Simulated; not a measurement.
# CaAu3 (Fm-3m): cell relaxations under several functionals

Aim: cell relaxations under several functionals, for CaAu3 (Fm-3m), run from a script.

Computed with an electronic-structure code through its Python package. The levels of theory stand in the script.

## Step 1: The system

The structure is cubic, space group Fm-3m (No. 225). Conventional cell: a = 6.864 Å, b = 6.864 Å, c = 6.864 Å, α = 90.00°, β = 90.00°, γ = 90.00°. Ca (site symmetry m-3m) is surrounded by 8 Au at 2.97 Å. Around Au (site symmetry -43m) lie 4 Ca at 2.97 Å and 4 Au at 2.97 Å. Around Au (site symmetry m-3m) lie 8 Au at 2.97 Å.

No structure file is read: the coordinates are typed or built in the script.

## Step 2: The script

Input file lattice_caau3.py:

```python
"""How the lattice of CaAu3 depends on the functional."""

import dft as az
import numpy as np

def edges_and_angles(cell):
    cell = np.asarray(cell)
    a, b, c = np.linalg.norm(cell, axis=1)
    cosines = cell[1] @ cell[2] / (b * c), cell[0] @ cell[2] / (a * c), cell[0] @ cell[1] / (a * b)
    return (a, b, c, *np.degrees(np.arccos(cosines)))


def main() -> None:
    vectors = np.array([
        [0.0, 3.431832, 3.431832],
        [3.431832, 0.0, 3.431832],
        [3.431832, 3.431832, 0.0],
    ])
    caau3 = (
        az.Lattice.of(vectors)
        .atom("Ca", [0.0, 0.0, 0.0])
        .atom("Au", [0.25, 0.25, 0.25])
        .atom("Au", [0.75, 0.75, 0.75])
        .atom("Au", [0.5, 0.5, 0.5])
    )

    calculation = caau3.calculation()
    calculation = calculation.occupations("Marzari-Vanderbilt", width=0.1)
    calculation = calculation.accuracy("medium")
    calculation = calculation.basis(24 * az.Ry)
    calculation = calculation.scf(max_iterations=80)
    calculation = calculation.kpoints(5).relax(cell=True)

    levels = [("blyp", "d3bj"), ("pbesol", "d3bj"), ("lda", "none")]
    print("level            a       b       c    alpha   beta  gamma  V/atom  steps")
    for name, dispersion in levels:
        seen = []
        run = calculation.functional(name, dispersion=dispersion).session().plan()
        res = run.execute(on_event=lambda e: seen.append(e) if e["event"] == "relax_step" else None)
        cell = res.lattice.cell_ang
        label = name if dispersion == "none" else f"{name}+{dispersion}"
        print("{:13s} {:7.4f} {:7.4f} {:7.4f} {:6.2f} {:6.2f} {:6.2f}".format(label, *edges_and_angles(cell)), f"{abs(np.linalg.det(cell)) / len(res.lattice.sites):7.3f} {len(seen):5d}")


if __name__ == "__main__":
    main()
```

## Step 3: What the engine is handed

The package turns the script's settings into the engine's input (first run):

```yaml
crystal:
  lattice:
    - [0.0, 3.431832, 3.431832]
    - [3.431832, 0.0, 3.431832]
    - [3.431832, 3.431832, 0.0]
  atoms:
    - { symbol: Ca, position: [0.0, 0.0, 0.0] }
    - { symbol: Au, position: [0.25, 0.25, 0.25] }
    - { symbol: Au, position: [0.75, 0.75, 0.75] }
    - { symbol: Au, position: [0.5, 0.5, 0.5] }
accuracy: medium
basis:
  ecutwfc: 326.536634951856
kpoints:
  mp_grid:
    grid: [5, 5, 5]
hamiltonian:
  xc: blyp
  dispersion: d3bj
scf:
  max_iter: 80
  occupations:
    method: cold
    width: 0.1
relax:
  cell: {}
```

## Step 4: Launch

Started as:

```console
$ python lattice_caau3.py
```

Output:

```text
level            a       b       c    alpha   beta  gamma  V/atom  steps
DeckWarning: basis.ecutwfc = 326.536634951856 eV is below the records' recommended 420 eV, and the density's cutoff is lower with it unless basis.ecutrho_ratio is high enough to keep the records' density cutoff: compare with a run at a higher cutoff
blyp+d3bj      4.8079  4.8079  4.8079  60.00  60.00  60.00  19.646     9
pbesol+d3bj    4.7071  4.7071  4.7071  60.00  60.00  60.00  18.437    10
lda            4.7229  4.7229  4.7229  60.00  60.00  60.00  18.623    11
```

(Warnings from the package without file and line.)

Wall time 31 s (1 thread of Arm Neoverse V2, shared host); peak memory 0.41 GiB.

## Step 5: Inputs of later runs

The engine's inputs for the other runs:

Run 2, against run 1:

```diff
@@ -18 +18 @@
-  xc: blyp
+  xc: pbesol
```

Run 3, against run 1:

```diff
@@ -18,2 +18,2 @@
-  xc: blyp
-  dispersion: d3bj
+  xc: lda
+  dispersion: none
```

## Step 6: The engine's runs

One row for each of the 3 runs:

| run | functional | dispersion | energy (eV/atom) | final volume (Å³/atom) | pressure (GPa) | SCF cycles in all | CPU time (s) |
| --- | --- | --- | --- | --- | --- | --- | --- |
| 1 | blyp | d3bj | -10339.5319 | 19.65 | -0.01 | 55 | 9.4 |
| 2 | pbesol | d3bj | -10204.7786 | 18.44 | -0.01 | 58 | 9.8 |
| 3 | lda | none | -10092.3608 | 18.62 | -0.02 | 64 | 10 |

Energies are free energies F = E - TS of the smeared occupations. Totals under unlike functionals or potentials can't be compared directly.

## Step 7: The relaxation of run 1, step by step

Relaxation path:

| step | E - E(step 1) (eV/cell) | largest force component (eV/Å) | pressure (GPa) | volume (Å³) |
| --- | --- | --- | --- | --- |
| 1 | 0.0000 | 0.0000 | -2.31 | 80.84 |
| 2 | -0.0435 | 0.0000 | 3.68 | 76.53 |
| 3 | -0.0360 | 0.0000 | -0.08 | 79.12 |
| 4 | -0.0368 | 0.0000 | 0.00 | 79.06 |
| 5 | -0.0157 | 0.0000 | -0.54 | 79.06 |
| 6 | -0.0218 | 0.0000 | -0.03 | 78.66 |
| 7 | -0.0168 | 0.0000 | -0.10 | 78.66 |
| 8 | -0.0179 | 0.0000 | -0.01 | 78.59 |
| 9 | -0.0179 | 0.0000 | -0.01 | 78.59 |

Step 1 is the start. Steps 5, 7, 9 each repeat the geometry before them on a plane-wave basis chosen anew, so the energy can jump there without any move. Step 2 was tried and not accepted. The walk judges its steps with a correction for the finite basis (Pulay term) that this column leaves out, so accepted steps can climb here and lower ones be refused. The cutoff lies under the recommended one, as the log warns, so the cell and pressures carry a basis error.

Lengths and angles in the start's conventional setting:

|  | before | after | change |
| --- | --- | --- | --- |
| a (Å) | 6.864 | 6.799 | -0.9 % |
| b (Å) | 6.864 | 6.799 | -0.9 % |
| c (Å) | 6.864 | 6.799 | -0.9 % |
| volume (Å³/atom) | 20.21 | 19.65 | -2.8 % |
| shortest distance (Å) | 2.972 | 2.944 | -0.9 % |
| space group (0.01 Å) | Fm-3m | Fm-3m | same |

Forces and stress were held to the start's 48 operations: a distortion of lower symmetry was not tested.

## Step 8: How the relaxation of run 3 went

Relaxation path:

```
step  E - E(step 1) (eV/cell)  largest force component (eV/Å)  pressure (GPa)  volume (Å³)
   1                   0.0000                          0.0000           -7.28        80.84
   2                  -0.0917                          0.0000           11.99        69.36
   3                  -0.1961                          0.0000           -0.95        76.08
   4                  -0.2080                          0.0000            0.09        75.41
   5                  -0.2072                          0.0000            0.00        75.46
   6                  -0.1526                          0.0000           -1.42        75.46
   7                  -0.1698                          0.0000            0.06        74.57
   8                  -0.1693                          0.0000            0.00        74.60
   9                  -0.1571                          0.0000           -0.18        74.60
  10                  -0.1588                          0.0000           -0.01        74.49
  11                  -0.1588                          0.0000           -0.02        74.49
```

Step 1 is the start. Steps 6, 9, 11 each repeat the geometry before them on a plane-wave basis chosen anew, so the energy can jump there without any move. Step 2 was tried and not accepted. The walk judges its steps with a correction for the finite basis (Pulay term) that this column leaves out, so accepted steps can climb here and lower ones be refused. The cutoff lies under the recommended one, as the log warns, so the cell and pressures carry a basis error.

Lengths and angles in the start's conventional setting:

|  | before | after | change |
| --- | --- | --- | --- |
| a (Å) | 6.864 | 6.679 | -2.7 % |
| b (Å) | 6.864 | 6.679 | -2.7 % |
| c (Å) | 6.864 | 6.679 | -2.7 % |
| volume (Å³/atom) | 20.21 | 18.62 | -7.8 % |
| shortest distance (Å) | 2.972 | 2.892 | -2.7 % |
| space group (0.01 Å) | Fm-3m | Fm-3m | same |

The run keeps the 48 symmetry operations of the start, so it could not have lowered the symmetry.

## Step 9: Summary of results

| quantity | value |
| --- | --- |
| runs compared | 3 |
| CaAu3 (run 1): relaxed volume, space group | 19.65 Å³/atom, Fm-3m |
| CaAu3 (run 2): relaxed volume, space group | 18.44 Å³/atom, Fm-3m |
| CaAu3 (run 3): relaxed volume, space group | 18.62 Å³/atom, Fm-3m |

Runs 1, 2, 3: each has a cutoff under the recommended one, so what rests on them isn't a property of the system. From smallest to largest: PBEsol+D3BJ (18.44 Å³ an atom, -8.8 % against the start), LDA (18.62 Å³ an atom, -7.8 % against the start) and BLYP+D3BJ (19.65 Å³ an atom, -2.8 % against the start). The spread is 6.6 % in volume. The cutoff lies under the one recommended for these potentials. Forces vanish by symmetry, so the ions can't move, and the end may be a saddle. BLYP and dispersion corrections can be off by several per cent in the lattices of metals, and by several GPa in the pressure at a fixed cell. The mesh is modest for a metal, so energies can be off by several to tens of meV an atom and pressures by half a GPa or more; differences at equal mesh fare better. Edges and angles that the script prints are those of the cell as typed, here a primitive one. Spin-orbit coupling, which matters for elements this heavy, is left out. This cell is a computed structure, which may not be the phase found in nature.
